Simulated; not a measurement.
Geometry optimisation, DFT PBEsol, scalar-relativistic, plane waves, PAW.

The input (input.yaml):

```yaml
crystal:
  lattice:
    - [5.78, 0.0, 0.0]
    - [-2.89, 5.005627, 0.0]
    - [0.0, 0.0, 15.245]
  atoms:
    - { symbol: W, position: [0.1666667, 0.3333333, 0.1584126] }
    - { symbol: "N", position: [0.0, 0.0, 0.0655953] }
    - { symbol: W, position: [0.1666667, 0.3333333, 0.3440472] }
    - { symbol: "N", position: [0.0, 0.0, 0.2512299] }
    - { symbol: W, position: [0.1666667, 0.8333333, 0.1584126] }
    - { symbol: "N", position: [0.0, 0.5, 0.0655953] }
    - { symbol: W, position: [0.1666667, 0.8333333, 0.3440472] }
    - { symbol: "N", position: [0.0, 0.5, 0.2512299] }
    - { symbol: W, position: [0.6666667, 0.3333333, 0.1584126] }
    - { symbol: "N", position: [0.5, 0.0, 0.0655953] }
    - { symbol: W, position: [0.6666667, 0.3333333, 0.3440472] }
    - { symbol: "N", position: [0.5, 0.0, 0.2512299] }
    - { symbol: W, position: [0.6666667, 0.8333333, 0.1584126] }
    - { symbol: "N", position: [0.5, 0.5, 0.0655953] }
    - { symbol: W, position: [0.6666667, 0.8333333, 0.3440472] }
    - { symbol: "N", position: [0.5, 0.5, 0.2512299] }
    - { symbol: O, position: [0.9284076, 0.0747605, 0.4653985] }
    - { symbol: H, position: [0.8133921, 0.1454021, 0.4785175] }
    - { symbol: H, position: [0.8237995, -0.1122155, 0.4785175] }
basis:
  ecutwfc: 420.0
kpoints:
  mp_grid: { grid: [3, 3, 1] }
hamiltonian:
  xc: pbesol
  pseudopotentials: { kind: paw, paw: { folder: soft_1 } }
scf:
  occupations: { method: fermi_dirac, width: 0.02 }
  lower_state_search: "off"
relax:
  f_tol: 0.03
  max_steps: 60
  adjacent_minimum: "off"
  constraints: [{ sites: [1, 5, 9, 13] }]
```

Command:

```bash
$ dft run input.yaml --threads 4 --pin off --max-ram 10240MiB --backend cpu --events-out ev --progress --plain --runs-dir out
```

Task: Where does it end, and by what steps?

Result: The forces met the threshold. The force dipped under the threshold on the way, but the program's further checks kept it going. Limits of this set-up: coarse k mesh, thin slab, slab without dipole correction, no dispersion correction for a molecule that may bind weakly, PAW files made for another functional, a typed lattice constant that wasn't relaxed here. After 24 steps the energy has fallen by 4.908 eV; H18 moved furthest, 2.26 Å. Parted: W3–O17 (2.34 → 3.67 Å), W15–H19 (2.20 → 2.62 Å).

```
step  energy less start (eV)  largest force component (eV/Å)  accepted
   0                  0.0000                           5.083       yes
   1                 -3.3323                           1.848       yes
   2                 -4.1716                           1.244       yes
   3                 -4.2328                           1.236       yes
   4                 -4.3426                           0.361       yes
   5                 -4.3994                           0.355       yes
   6                 -4.4526                           1.048       yes
   7                 -4.5292                           0.539       yes
   8                 -4.6117                           0.503       yes
   9                 -4.6873                           0.419       yes
  10                 -4.7513                           0.399       yes
  11                 -4.8059                           0.427       yes
  12                 -4.8510                           0.431       yes
  13                 -4.8823                           0.181       yes
  14                 -4.8930                           0.484       yes
  15                 -4.8989                           0.307       yes
  16                 -4.9061                           0.062       yes
  17                 -4.9074                           0.040       yes
  18                 -4.9073                           0.176        no
  19                 -4.9074                           0.070       yes
  20                 -4.9081                           0.008       yes
  21                 -4.9081                           0.008       yes
  22                 -4.9082                           0.038       yes
  23                 -4.9083                           0.025       yes
  24                 -4.9083                           0.025       yes
```

```xyz
19
Lattice="5.7800 0.0000 0.0000 -2.8900 5.0056 0.0000 0.0000 0.0000 15.2450" Properties=species:S:1:pos:R:3
W -0.005 1.671 2.120
N 0.000 0.000 1.000
W 0.003 1.663 4.937
N -0.033 -0.019 3.594
W -1.446 4.166 2.118
N -1.445 2.503 1.000
W -1.448 4.174 4.938
N -1.448 2.502 3.577
W 2.893 1.671 2.120
N 2.890 0.000 1.000
W 2.882 1.663 4.937
N 2.916 -0.019 3.593
W 1.444 4.172 2.076
N 1.445 2.503 1.000
W 1.443 4.172 4.994
N 1.442 2.536 3.596
O 4.330 -0.853 7.223
H 3.541 -1.407 7.423
H 5.115 -1.411 7.427
```

Whether the end is a true minimum wasn't checked by a vibrational analysis.

Time of the run: 100 s on 4 threads of Intel(R) Xeon(R) Platinum 8259CL CPU @ 2.50GHz (Skylake/Cascade Lake) (shared host), peak memory 1.3 GiB.
